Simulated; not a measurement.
Task: an all-electron equation of state of Pb, space group Fd-3m, with the program through its Python package. Give the script and its output. Use (first run): PBEsol, LAPW, the default cutoff (288 eV here), 6×6×6 k-points, Fermi-Dirac smearing of 0.1 eV.

```
Pb
1.0
     0.00000    3.43900    3.43900
     3.43900    0.00000    3.43900
     3.43900    3.43900    0.00000
Pb
2
Direct
  0.50000 0.50000 0.50000
  0.75000 0.75000 0.75000
```

The script, `eos_lapw_pb.py`:
```python
# -*- coding: utf-8 -*-
"""All-electron equation of state of Pb."""

import dft as az
from ase.eos import EquationOfState
from ase.units import GPa
import numpy as np

config = {
    "functional": "pbesol",
    "filling": "Fermi-Dirac",
    "kmesh": (6, 6, 6),
}

VECTORS = np.array([
    [0.0, 3.43900006, 3.43900006],
    [3.43900006, 0.0, 3.43900006],
    [3.43900006, 3.43900006, 0.0],
])
SITES = [
    ("Pb", (0.5, 0.5, 0.5)),
    ("Pb", (0.75, 0.75, 0.75)),
]


def crystal_on(cell):
    crystal = az.Crystal(lattice=az.Lattice.of(cell))
    for symbol, position in SITES:
        crystal = crystal.atom(symbol, position)
    return crystal


def main():
    volumes, energies = [], []
    for scale in np.linspace(0.94, 1.06, 7):
        cell = VECTORS * scale
        setup = (
            crystal_on(cell).calculation().scf(max_iterations=60)
            .functional(config["functional"])
            .occupations(config["filling"])
            .kpoints(*config["kmesh"])
            .pseudopotentials("all_electron", lapw=True, basis_error=0.0005)
        )
        report = setup.run(threads=1).report
        volumes.append(abs(np.linalg.det(cell)) / len(SITES))
        energies.append(report["free_energy_ev"] / len(SITES))
        print(f"{scale:.3f} {volumes[-1]:9.4f} A^3/atom {energies[-1]:16.5f} eV/atom  (estimated basis error {1000 * report['lapw_basis_errors']['total_ev_per_atom']:.2f} meV/atom)")
    v0, e0, bulk = EquationOfState(volumes, energies, eos="birchmurnaghan").fit()
    print(f"V0 = {v0:.4f} A^3/atom, B0 = {bulk / GPa:.1f} GPa")


if __name__ == "__main__":
    main()
```

`python eos_lapw_pb.py` gives:
```text
0.940   33.7816 A^3/atom    -567914.64184 eV/atom  (estimated basis error 0.21 meV/atom)
0.960   35.9841 A^3/atom    -567914.75009 eV/atom  (estimated basis error 0.20 meV/atom)
0.980   38.2803 A^3/atom    -567914.81187 eV/atom  (estimated basis error 0.20 meV/atom)
1.000   40.6721 A^3/atom    -567914.83633 eV/atom  (estimated basis error 0.20 meV/atom)
1.020   43.1616 A^3/atom    -567914.83096 eV/atom  (estimated basis error 0.21 meV/atom)
1.040   45.7506 A^3/atom    -567914.80181 eV/atom  (estimated basis error 0.20 meV/atom)
1.060   48.4411 A^3/atom    -567914.75385 eV/atom  (estimated basis error 0.21 meV/atom)
V0 = 41.3918 A^3/atom, B0 = 30.3 GPa
```

What to keep in mind:
- For a metal this k-point mesh is coarse: on a finer one energies can move by several to tens of meV an atom and pressures by half a GPa or more, differences at one mesh by less.
- Spin-orbit coupling, which matters for elements this heavy, is left out.
- This isn't the structure that Pb takes at ambient conditions.
- Finished in 57 s on 1 thread of Arm Neoverse V2 (shared host), peak memory 0.4 GiB.

(A comment or docstring line of the script was reworded after the run, the code is as it ran; lines on the test bed's own set-up are left out of the output.)
